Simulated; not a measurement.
# H4SSiTe: single points with varied inputs

How do the results and run time of H4SSiTe respond when the settings are drawn wide?

Computed with an electronic-structure code, Gaussian basis. Level: the settings change from run to run.

### Step 1. The geometry

An earlier PBE0-D4 in a triple-zeta def2 set relaxation fixed the geometry. Te takes a core potential in def2 sets; no spin-orbit term is included.

7 atoms, charge 0, spin multiplicity 1.

Atoms are counted from 1 here; the program's logs count them from 0.

Bond lengths: S1–Si2 2.132 Å, S1–H4 1.344 Å, Si2–Te3 2.496 Å, Si2–H5 1.484 Å, Si2–H6 1.482 Å, Te3–H7 1.659 Å. Angles: Si2–S1–H4 94.5°, S1–Si2–Te3 109.4°, S1–Si2–H5 113.2°, S1–Si2–H6 103.7°, Te3–Si2–H5 107.9°, Te3–Si2–H6 112.9°, H5–Si2–H6 109.8°, Si2–Te3–H7 91.3°.

### Step 2. B97M-V/ANO-RCC-VTZP

Options: multiplicity 3, restricted open-shell orbitals.

The input, in.yaml:

```yaml
crystal:
  periodic: [false, false, false]
  atoms:
    - {symbol: S, position_ang: [-2.136923, 0.162701, 0.033461]}
    - {symbol: Si, position_ang: [-0.042666, 0.539419, 0.165273]}
    - {symbol: Te, position_ang: [1.154231, -1.595911, 0.653254]}
    - {symbol: H, position_ang: [-2.019366, -0.751940, -0.944524]}
    - {symbol: H, position_ang: [0.527622, 1.108197, -1.081114]}
    - {symbol: H, position_ang: [0.067951, 1.528232, 1.264194]}
    - {symbol: H, position_ang: [2.510350, -1.058798, -0.136144]}
basis:
  gaussian: {orbitals: ANO-RCC-VTZP}
magnetization: {spin_polarized: false, initial_magnetization: 2}
hamiltonian: {xc: {name: B97M-V}}
output: {forces: true}
```

Command:

```console
dft run in.yaml --threads 2 --pin off --events-out ev --progress --plain --max-ram 4352MiB
```

Output (excerpt; [...] marks lines left out):

```text
Functional definition: B97M-V
  name "B97M-V"
  cite "Mardirossian & Head-Gordon, J. Chem. Phys. 142, 074111 (2015) doi:10.1063/1.4907719"
  cite "Becke, J. Chem. Phys. 107, 8554 (1997) doi:10.1063/1.475007"
  cite "Vydrov & Van Voorhis, J. Chem. Phys. 133, 244103 (2010) doi:10.1063/1.3521275"
  # Of w^i u^j: cxij and so on, Table III.
[...]
  gx(w, u) = cx00 + cx01*u + cx02*u^2 + (cx10 + cx11*u)*w
  gss(w, u) = css00 + css02*u^2 + css10*w + (css32*w^3 + css42*w^4)*u^2
  gos(w, u) = cos00 + cos01*u + cos03*u^3 + cos10*w + cos32*w^3*u^2
[...]
      + integral(e_c_pw_mod_opposite_spin*gos(b97_w_opposite, b97_u_opposite)) + vv10(b, c)
1522 factors; their error is unknown
[...]
mean field -203651.32050621 eV, -7484.0479887802 hartree, gradient 2.0e-5 eV, S^2 2.000000; 8 other end points of the search recorded, 0 dependent functions left out
[...]
reference -203651.32061739 eV, -7484.0479928661 hartree; 44, 42 occupied and 148, 150 virtual orbitals, 1522 factors
Total energy: -203651.32061739 eV, -7484.0479928661 hartree
Relativity: scalar
Atom 0 at    -2.136923     0.162701     0.033461 Å, force     0.133107    -0.041221     0.026413 eV/Å
Atom 1 at    -0.042666     0.539419     0.165273 Å, force    -0.367490     1.265550    -0.470496 eV/Å
Atom 2 at     1.154231    -1.595911     0.653254 Å, force    -1.236266    -2.827452     1.892274 eV/Å
Atom 3 at    -2.019366    -0.751940    -0.944524 Å, force    -0.014743    -0.045131    -0.034944 eV/Å
Atom 4 at     0.527622     1.108197    -1.081114 Å, force     0.005509     0.321099    -0.343969 eV/Å
Atom 5 at     0.067951     1.528232     1.264194 Å, force     0.042120     0.002901     0.143700 eV/Å
Atom 6 at     2.510350    -1.058798    -0.136144 Å, force     1.437763     1.324255    -1.212978 eV/Å
Dipole moment:     0.080826    -0.217761     0.014849 e Å
```

Run time: 1.8 min. Hardware: 2 threads of Arm Neoverse V1, shared host; peak memory 0.77 GiB.

Largest force 3.620 eV/Å, dipole 1.12 D.

### Step 3. revPBE0/def2-mTZVP

This run has charge -1, multiplicity 2, D4 dispersion, relativity set to scalar, high accuracy.

in.yaml: that of step 2 with these lines changed.

```diff
@@ -11,5 +11,7 @@
 basis:
-  gaussian: {orbitals: ANO-RCC-VTZP}
-magnetization: {spin_polarized: false, initial_magnetization: 2}
-hamiltonian: {xc: {name: B97M-V}}
+  gaussian: {orbitals: def2-mTZVP}
+total_charge: -1
+magnetization: {spin_polarized: true, initial_magnetization: 1}
+hamiltonian: {xc: {name: revPBE0}, dispersion: d4, pseudopotentials: {relativity: scalar}}
+accuracy: high
 output: {forces: true}
```

The command is unchanged.

Output (excerpt; [...] marks lines left out):

```text
Functional definition: revPBE0
  name "revPBE0"
  cite "Zhang & Yang, Phys. Rev. Lett. 80, 890 (1998) doi:10.1103/PhysRevLett.80.890"
  cite "Adamo & Barone, J. Chem. Phys. 110, 6158 (1999) doi:10.1063/1.478522"
  cite "Perdew, Burke & Ernzerhof, Phys. Rev. Lett. 77, 3865 (1996) doi:10.1103/PhysRevLett.77.3865"
[...]
1913 factors; integrals over basis functions are off by at most 1.1e-8 eV
[...]
mean field -26111.16477846 eV, -959.5676068254 hartree, gradient 6.6e-8 eV, S^2 0.753579; 4 other end points of the search recorded, 0 dependent functions left out
[...]
reference -26111.16478184 eV, -959.5676069494 hartree; 30, 29 occupied and 62, 63 virtual orbitals, 1913 factors
Total energy: -26111.70078515 eV, -959.5873047077 hartree
Relativity: scalar
Atom 0 at    -2.136923     0.162701     0.033461 Å, force    -0.592190     0.494163     0.256455 eV/Å
Atom 1 at    -0.042666     0.539419     0.165273 Å, force     0.495199     0.864052    -0.193226 eV/Å
Atom 2 at     1.154231    -1.595911     0.653254 Å, force    -0.191734    -2.818173     1.273194 eV/Å
Atom 3 at    -2.019366    -0.751940    -0.944524 Å, force     0.075163    -0.517259    -0.279371 eV/Å
Atom 4 at     0.527622     1.108197    -1.081114 Å, force    -0.118314     0.720645    -0.519937 eV/Å
Atom 5 at     0.067951     1.528232     1.264194 Å, force    -0.219610     0.353719     0.094281 eV/Å
Atom 6 at     2.510350    -1.058798    -0.136144 Å, force     0.551487     0.902852    -0.631396 eV/Å
Dipole moment:    -0.048531    -0.093513    -0.086200 e Å
```

Wall time 16 s (2 threads of Arm Neoverse V1, shared host); peak memory 0.49 GiB.

Largest force 3.098 eV/Å, ⟨S²⟩ 0.754.

### Step 4. revPBE/def2-mTZVP

Set apart from the defaults: D4 dispersion.

in.yaml: that of step 3 with these lines changed.

```diff
@@ -12,6 +12,3 @@
   gaussian: {orbitals: def2-mTZVP}
-total_charge: -1
-magnetization: {spin_polarized: true, initial_magnetization: 1}
-hamiltonian: {xc: {name: revPBE0}, dispersion: d4, pseudopotentials: {relativity: scalar}}
-accuracy: high
+hamiltonian: {xc: {name: revPBE}, dispersion: d4}
 output: {forces: true}
```

Launched as before.

Output (excerpt; [...] marks lines left out):

```text
Functional definition: revPBE
  name "revPBE"
  cite "Zhang & Yang, Phys. Rev. Lett. 80, 890 (1998) doi:10.1103/PhysRevLett.80.890"
  cite "Perdew, Burke & Ernzerhof, Phys. Rev. Lett. 77, 3865 (1996) doi:10.1103/PhysRevLett.77.3865"
[...]
976 factors; their error is unknown
[...]
mean field -26070.18569404 eV, -958.0616532494 hartree, gradient 5.6e-5 eV, S^2 0.000000; 0 other end points of the search recorded, 0 dependent functions left out
[...]
reference -26070.18574486 eV, -958.0616551171 hartree; 29, 29 occupied and 63, 63 virtual orbitals, 976 factors
Total energy: -26070.67439144 eV, -958.0796125475 hartree
Atom 0 at    -2.136923     0.162701     0.033461 Å, force    -0.488302     0.277216     0.348588 eV/Å
Atom 1 at    -0.042666     0.539419     0.165273 Å, force     0.199346     0.152253     0.017359 eV/Å
Atom 2 at     1.154231    -1.595911     0.653254 Å, force    -0.190885    -0.477492     0.304664 eV/Å
Atom 3 at    -2.019366    -0.751940    -0.944524 Å, force     0.012692    -0.359644    -0.390944 eV/Å
Atom 4 at     0.527622     1.108197    -1.081114 Å, force     0.098928     0.095720    -0.181670 eV/Å
Atom 5 at     0.067951     1.528232     1.264194 Å, force    -0.005467     0.156011     0.138560 eV/Å
Atom 6 at     2.510350    -1.058798    -0.136144 Å, force     0.373689     0.155936    -0.236558 eV/Å
Dipole moment:     0.139044    -0.040919    -0.159218 e Å
```

Run time: 1.4 s. Hardware: 2 threads of Arm Neoverse V1, shared host.

Largest force 0.661 eV/Å, dipole 1.03 D.

### Step 5. wB97X-V/x2c-TZVPPall

Options: coordinates scaled by 1.25, finite nuclei, a point charge of 0.50 e beside it.

The input, in.yaml:

```yaml
crystal:
  periodic: [false, false, false]
  atoms:
    - {symbol: S, position_ang: [-2.671154, 0.203376, 0.041826]}
    - {symbol: Si, position_ang: [-0.053332, 0.674274, 0.206591]}
    - {symbol: Te, position_ang: [1.442789, -1.994889, 0.816568]}
    - {symbol: H, position_ang: [-2.524208, -0.939925, -1.180655]}
    - {symbol: H, position_ang: [0.659528, 1.385246, -1.351392]}
    - {symbol: H, position_ang: [0.084939, 1.910290, 1.580243]}
    - {symbol: H, position_ang: [3.137938, -1.323497, -0.170180]}
basis:
  gaussian: {orbitals: x2c-TZVPPall, nuclear_model: gaussian, point_charges: [{charge: 0.50, position_ang: [7.232, -0.752, 0.466]}]}
hamiltonian: {xc: {name: wB97X-V}}
```

Same command.

Output (excerpt; [...] marks lines left out):

```text
Functional definition: wB97X-V
  name "wB97X-V"
  cite "Mardirossian & Head-Gordon, Phys. Chem. Chem. Phys. 16, 9904 (2014) doi:10.1039/C3CP54374A"
  cite "Becke, J. Chem. Phys. 107, 8554 (1997) doi:10.1063/1.475007"
  cite "Vydrov & Van Voorhis, J. Chem. Phys. 133, 244103 (2010) doi:10.1063/1.3521275"
[...]
      + integral(e_c_pw_opposite_spin*poly(b97_u_opposite, cos0, cos1)) + vv10(b, c)
1425 factors; their error is unknown
256 factors; integrals over basis functions are off by at most 2.2e-5 eV
[...]
mean field -203676.21559015 eV, -7484.9628662407 hartree, gradient 6.9e-5 eV, S^2 0.000000; 0 other end points of the search recorded, 0 dependent functions left out
reference -203676.21558806 eV, -7484.9628661639 hartree; 43, 43 occupied and 157, 157 virtual orbitals, 1425 factors
Total energy: -203676.21558806 eV, -7484.9628661639 hartree
Relativity: scalar
```

Wall time 12 s (2 threads of Arm Neoverse V1, shared host); peak memory 0.61 GiB.

### Step 6. r2SCAN50/STO-3G

Options: charge +1, multiplicity 2, D3(BJ) with three-body dispersion, relativity set to scalar, the search for lower states set to light.

The input, in.yaml:

```yaml
crystal:
  periodic: [false, false, false]
  atoms:
    - {symbol: S, position_ang: [-2.136923, 0.162701, 0.033461]}
    - {symbol: Si, position_ang: [-0.042666, 0.539419, 0.165273]}
    - {symbol: Te, position_ang: [1.154231, -1.595911, 0.653254]}
    - {symbol: H, position_ang: [-2.019366, -0.751940, -0.944524]}
    - {symbol: H, position_ang: [0.527622, 1.108197, -1.081114]}
    - {symbol: H, position_ang: [0.067951, 1.528232, 1.264194]}
    - {symbol: H, position_ang: [2.510350, -1.058798, -0.136144]}
basis:
  gaussian: {orbitals: STO-3G}
total_charge: 1
magnetization: {spin_polarized: true, initial_magnetization: 1}
hamiltonian: {xc: {name: r2SCAN50}, dispersion: d3bjatm, pseudopotentials: {relativity: scalar}}
scf: {lower_state_search: light}
output: {forces: true}
```

The command is unchanged.

Output (excerpt; [...] marks lines left out):

```text
Functional definition: r2SCAN50
  name "r2SCAN50"
  cite "Bursch, Neugebauer, Ehlert & Grimme, J. Chem. Phys. 156, 134105 (2022) doi:10.1063/5.0086040"
  cite "Furness, Kaplan, Ning, Perdew & Sun, J. Phys. Chem. Lett. 11, 8208 (2020) doi:10.1021/acs.jpclett.0c02405"
  cite "Furness, Kaplan, Ning, Perdew & Sun, J. Phys. Chem. Lett. 11, 9248 (2020) doi:10.1021/acs.jpclett.0c03077"
  parent r2scan
[...]
532 factors; integrals over basis functions are off by at most 3.0e-5 eV
[...]
mean field -200146.09164464 eV, -7355.2332040470 hartree, gradient 1.6e-5 eV, S^2 0.759982; 2 other end points of the search recorded, 0 dependent functions left out
[...]
reference -200146.09164834 eV, -7355.2332041830 hartree; 43, 42 occupied and 6, 7 virtual orbitals, 532 factors
Total energy: -200146.17163806 eV, -7355.2361437512 hartree
Relativity: scalar
Atom 0 at    -2.136923     0.162701     0.033461 Å, force     0.414923    -0.164111    -0.038089 eV/Å
Atom 1 at    -0.042666     0.539419     0.165273 Å, force    -0.169921     2.312877     0.165285 eV/Å
Atom 2 at     1.154231    -1.595911     0.653254 Å, force     0.406248    -0.097006     0.021830 eV/Å
Atom 3 at    -2.019366    -0.751940    -0.944524 Å, force    -0.183640    -0.083047    -0.239492 eV/Å
Atom 4 at     0.527622     1.108197    -1.081114 Å, force    -0.440381    -0.729263     0.866179 eV/Å
Atom 5 at     0.067951     1.528232     1.264194 Å, force     0.103697    -1.008497    -0.801177 eV/Å
Atom 6 at     2.510350    -1.058798    -0.136144 Å, force    -0.130927    -0.230953     0.025464 eV/Å
Dipole moment:    -0.117066     0.558764    -0.467910 e Å
```

Run time: 7 s. Hardware: 2 threads of Arm Neoverse V1, shared host.

Largest force 2.325 eV/Å, ⟨S²⟩ 0.760.

### Step 7. BLYP/def2-mTZVPP

Options: coordinates scaled by 1.12, D3(BJ) with three-body dispersion.

The input, in.yaml:

```yaml
crystal:
  periodic: [false, false, false]
  atoms:
    - {symbol: S, position_ang: [-2.393354, 0.182225, 0.037476]}
    - {symbol: Si, position_ang: [-0.047786, 0.604149, 0.185105]}
    - {symbol: Te, position_ang: [1.292739, -1.787420, 0.731645]}
    - {symbol: H, position_ang: [-2.261690, -0.842173, -1.057867]}
    - {symbol: H, position_ang: [0.590937, 1.241181, -1.210847]}
    - {symbol: H, position_ang: [0.076105, 1.711620, 1.415897]}
    - {symbol: H, position_ang: [2.811592, -1.185853, -0.152481]}
basis:
  gaussian: {orbitals: def2-mTZVPP}
hamiltonian: {xc: {name: BLYP}, dispersion: d3bjatm}
```

Launched as before.

Output:

```text
Functional definition: BLYP
  name "BLYP"
  cite "Becke, Phys. Rev. A 38, 3098 (1988) doi:10.1103/PhysRevA.38.3098"
  cite "Lee, Yang & Parr, Phys. Rev. B 37, 785 (1988) doi:10.1103/PhysRevB.37.785"
  parameter beta = 0.0042
  parameter a = 0.04918
  parameter b = 0.132
  parameter c = 0.2533
  parameter d = 0.349
  exchange = b88_x(beta = beta)
  correlation = lyp_c(a = a, b = b, c = c, d = d)
1084 factors; their error is unknown
mean field evaluation 1: about -26069.0863 eV, gradient 1.7e1 eV
mean field evaluation 2: about -26067.5556 eV, gradient 2.8e1 eV
mean field evaluation 4: about -26070.0347 eV, gradient 1.9e0 eV
mean field evaluation 8: about -26069.8964 eV, gradient 5.6e-1 eV
mean field evaluation 16: about -26069.8965 eV, gradient 1.0e-4 eV
mean field -26069.89651930 eV, -958.0510262736 hartree, gradient 8.9e-6 eV, S^2 0.000000; 0 other end points of the search recorded, 0 dependent functions left out
reference -26069.89687037 eV, -958.0510391754 hartree; 29, 29 occupied and 81, 81 virtual orbitals, 1084 factors
Total energy: -26070.33607611 eV, -958.0671796886 hartree
```

Run time: 1.4 s. Hardware: 2 threads of Arm Neoverse V1, shared host.

### Step 8. rPW86-PBE/def2-SVP

This run has charge -1, multiplicity 2, coordinates scaled by 1.25, high accuracy, the search for lower states set to off.

The input, in.yaml:

```yaml
crystal:
  periodic: [false, false, false]
  atoms:
    - {symbol: S, position_ang: [-2.671154, 0.203376, 0.041826]}
    - {symbol: Si, position_ang: [-0.053332, 0.674274, 0.206591]}
    - {symbol: Te, position_ang: [1.442789, -1.994889, 0.816568]}
    - {symbol: H, position_ang: [-2.524208, -0.939925, -1.180655]}
    - {symbol: H, position_ang: [0.659528, 1.385246, -1.351392]}
    - {symbol: H, position_ang: [0.084939, 1.910290, 1.580243]}
    - {symbol: H, position_ang: [3.137938, -1.323497, -0.170180]}
basis:
  gaussian: {orbitals: def2-SVP}
total_charge: -1
magnetization: {spin_polarized: true, initial_magnetization: 1}
hamiltonian: {xc: {name: rPW86-PBE}}
accuracy: high
scf: {lower_state_search: off}
output: {forces: true}
```

The command is unchanged.

Output (excerpt; [...] marks lines left out):

```text
Functional definition: rPW86-PBE
  name "rPW86-PBE"
  cite "Murray, Lee & Langreth, J. Chem. Theory Comput. 5, 2754 (2009) doi:10.1021/ct900365q"
  cite "Perdew, Burke & Ernzerhof, Phys. Rev. Lett. 77, 3865 (1996) doi:10.1103/PhysRevLett.77.3865"
  parent pbe
[...]
1768 factors; integrals over basis functions are off by at most 1.3e-8 eV
[...]
mean field -26088.50525925 eV, -958.7348848536 hartree, gradient 9.9e-8 eV, S^2 0.753384; 0 other end points of the search recorded, 0 dependent functions left out
[...]
reference -26088.50527288 eV, -958.7348853543 hartree; 30, 29 occupied and 52, 53 virtual orbitals, 1768 factors
Total energy: -26088.50527288 eV, -958.7348853543 hartree
Atom 0 at    -2.671154     0.203376     0.041826 Å, force     1.170547    -1.861616    -2.416485 eV/Å
Atom 1 at    -0.053332     0.674274     0.206591 Å, force    -0.059674     0.551372    -0.087830 eV/Å
Atom 2 at     1.442789    -1.994889     0.816568 Å, force     1.999698     1.050382    -1.223072 eV/Å
Atom 3 at    -2.524208    -0.939925    -1.180655 Å, force    -0.150473     2.384108     2.542425 eV/Å
Atom 4 at     0.659528     1.385246    -1.351392 Å, force    -0.752097    -0.330843     1.590979 eV/Å
Atom 5 at     0.084939     1.910290     1.580243 Å, force    -0.196601    -0.982574    -1.586209 eV/Å
Atom 6 at     3.137938    -1.323497    -0.170180 Å, force    -2.011400    -0.810830     1.180192 eV/Å
Dipole moment:     0.321742    -0.663851     0.157429 e Å
Checks for a lower state left out: stability, starts, cluster_reference, orbital_swaps, neighbouring_geometries, increment
```

Wall time 13 s (2 threads of Arm Neoverse V1, shared host).

Largest force 3.489 eV/Å, ⟨S²⟩ 0.753.

### Step 9. PBE0-DH/def2-TZVPP

Options: unrestricted orbitals, atoms shaken by 0.03 Å.

The input, in.yaml:

```yaml
crystal:
  periodic: [false, false, false]
  atoms:
    - {symbol: S, position_ang: [-2.134831, 0.152975, 0.045727]}
    - {symbol: Si, position_ang: [-0.052024, 0.573356, 0.193757]}
    - {symbol: Te, position_ang: [1.158505, -1.580440, 0.689231]}
    - {symbol: H, position_ang: [-2.012470, -0.784318, -0.963759]}
    - {symbol: H, position_ang: [0.506617, 1.174140, -1.103537]}
    - {symbol: H, position_ang: [0.065389, 1.542871, 1.271006]}
    - {symbol: H, position_ang: [2.496467, -1.056475, -0.169684]}
basis:
  gaussian: {orbitals: def2-TZVPP}
magnetization: {spin_polarized: true, initial_magnetization: 0}
hamiltonian: {xc: {name: PBE0-DH}}
```

Launched as before.

Output (excerpt; [...] marks lines left out):

```text
Functional definition: PBE0-DH
  name "PBE0-DH"
  cite "Brémond & Adamo, J. Chem. Phys. 135, 024106 (2011) doi:10.1063/1.3604569"
  cite "Perdew, Burke & Ernzerhof, Phys. Rev. Lett. 77, 3865 (1996) doi:10.1103/PhysRevLett.77.3865"
[...]
1258 factors; integrals over basis functions are off by at most 7.7e-4 eV
[...]
mean field -26060.92528728 eV, -957.7213395779 hartree, gradient 5.7e-6 eV, S^2 0.000000; 0 other end points of the search recorded, 0 dependent functions left out
14 core orbitals not correlated: weight in the atoms' cores, before any rotation towards them, 1.000 or more for the frozen orbitals, at most 0.000 for the correlated occupied ones
reference -26060.92530756 eV, -957.7213403233 hartree; 15, 15 occupied and 161, 161 virtual orbitals, 1258 factors
second order -25.33861156 eV of doubles, -0.00000000 eV of singles
Total energy: -26064.09263401 eV, -957.8377374233 hartree
```

It took 9 s on 2 threads of Arm Neoverse V1, shared host; peak memory 0.57 GiB.

⟨S²⟩ 0.000.

### Step 10. RPBE/def2-TZVPP

Options: atoms shaken by 0.03 Å, density fitting with def2-universal-jkfit, finite nuclei, a point charge of 0.50 e beside it, D3(BJ) dispersion, the search for lower states set to light.

The input, in.yaml:

```yaml
crystal:
  periodic: [false, false, false]
  atoms:
    - {symbol: S, position_ang: [-2.115034, 0.197489, 0.059036]}
    - {symbol: Si, position_ang: [-0.071648, 0.478823, 0.176393]}
    - {symbol: Te, position_ang: [1.142098, -1.584199, 0.633038]}
    - {symbol: H, position_ang: [-2.028940, -0.751571, -0.967655]}
    - {symbol: H, position_ang: [0.498901, 1.104150, -1.050205]}
    - {symbol: H, position_ang: [0.081500, 1.580828, 1.256363]}
    - {symbol: H, position_ang: [2.559959, -1.058482, -0.174496]}
basis:
  gaussian: {orbitals: def2-TZVPP, fitting: {mean_field: def2-universal-jkfit}, nuclear_model: gaussian, point_charges: [{charge: 0.50, position_ang: [5.702, 0.945, -0.427]}]}
hamiltonian: {xc: {name: RPBE}, dispersion: d3bj}
scf: {lower_state_search: light}
output: {forces: true}
```

The command is unchanged.

Output (excerpt; [...] marks lines left out):

```text
Functional definition: RPBE
  name "RPBE"
  cite "Hammer, Hansen & Nørskov, Phys. Rev. B 59, 7413 (1999) doi:10.1103/PhysRevB.59.7413"
  cite "Perdew, Burke & Ernzerhof, Phys. Rev. Lett. 77, 3865 (1996) doi:10.1103/PhysRevLett.77.3865"
[...]
546 factors; integrals over basis functions are off by at most 1.3e0 eV
[...]
mean field -26073.17909551 eV, -958.1716587245 hartree, gradient 8.2e-5 eV, S^2 0.000000; 0 other end points of the search recorded, 0 dependent functions left out
[...]
reference -26073.17913483 eV, -958.1716601693 hartree; 29, 29 occupied and 161, 161 virtual orbitals, 546 factors
Total energy: -26074.66745226 eV, -958.2263548262 hartree
Atom 0 at    -2.115034     0.197489     0.059036 Å, force    -1.049759    -0.998536    -0.720855 eV/Å
Atom 1 at    -0.071648     0.478823     0.176393 Å, force     0.973705     1.679084     0.386864 eV/Å
Atom 2 at     1.142098    -1.584199     0.633038 Å, force     0.630380    -0.500748    -0.044177 eV/Å
Atom 3 at    -2.028940    -0.751571    -0.967655 Å, force    -0.062233     0.677458     0.738638 eV/Å
Atom 4 at     0.498901     1.104150    -1.050205 Å, force     0.109364    -0.099279    -0.174089 eV/Å
Atom 5 at     0.081500     1.580828     1.256363 Å, force    -0.115325    -0.681868    -0.398757 eV/Å
Atom 6 at     2.559959    -1.058482    -0.174496 Å, force    -0.482342    -0.078400     0.205068 eV/Å
Dipole moment:    -0.155557    -0.127295    -0.113777 e Å
```

It took 2.2 s on 2 threads of Arm Neoverse V1, shared host.

Largest force 1.979 eV/Å, dipole 1.11 D.

### Step 11. The runs in one table

| level | charge | multiplicity | geometry | functions | energy (eV) | time |
| --- | --- | --- | --- | --- | --- | --- |
| B97M-V/ANO-RCC-VTZP | 0 | 3 | relaxed | 192 | -203651.321 | 1.8 min |
| revPBE0/def2-mTZVP | -1 | 2 | relaxed | 92 | -26111.701 | 16 s |
| revPBE/def2-mTZVP | 0 | 1 | relaxed | 92 | -26070.674 | 1.4 s |
| wB97X-V/x2c-TZVPPall | 0 | 1 | scaled, point charge | 200 | -203676.216 | 12 s |
| r2SCAN50/STO-3G | 1 | 2 | relaxed | 49 | -200146.172 | 7 s |
| BLYP/def2-mTZVPP | 0 | 1 | scaled | 110 | -26070.336 | 1.4 s |
| rPW86-PBE/def2-SVP | -1 | 2 | scaled | 82 | -26088.505 | 13 s |
| PBE0-DH/def2-TZVPP | 0 | 1 | shaken | 190 | -26064.093 | 9 s |
| RPBE/def2-TZVPP | 0 | 1 | shaken, point charge | 190 | -26074.667 | 2.2 s |

### Step 12. Outcome

| quantity | value |
| --- | --- |
| runs | 9 |
| quickest | BLYP/def2-mTZVPP, 1.4 s |
| slowest | B97M-V/ANO-RCC-VTZP, 1.8 min |

**Reading.** The runs differ in state or geometry as well as level, so their energies can't be set against each other. B97M-V/ANO-RCC-VTZP took 81 times as long as BLYP/def2-mTZVPP. The jobs differ in tasks and options as well as level. At the PBE0-D4/def2-TZVP geometry and in the same state, runs without warnings or point charges leave forces up to 0.66 eV/Å (revPBE/def2-mTZVP).
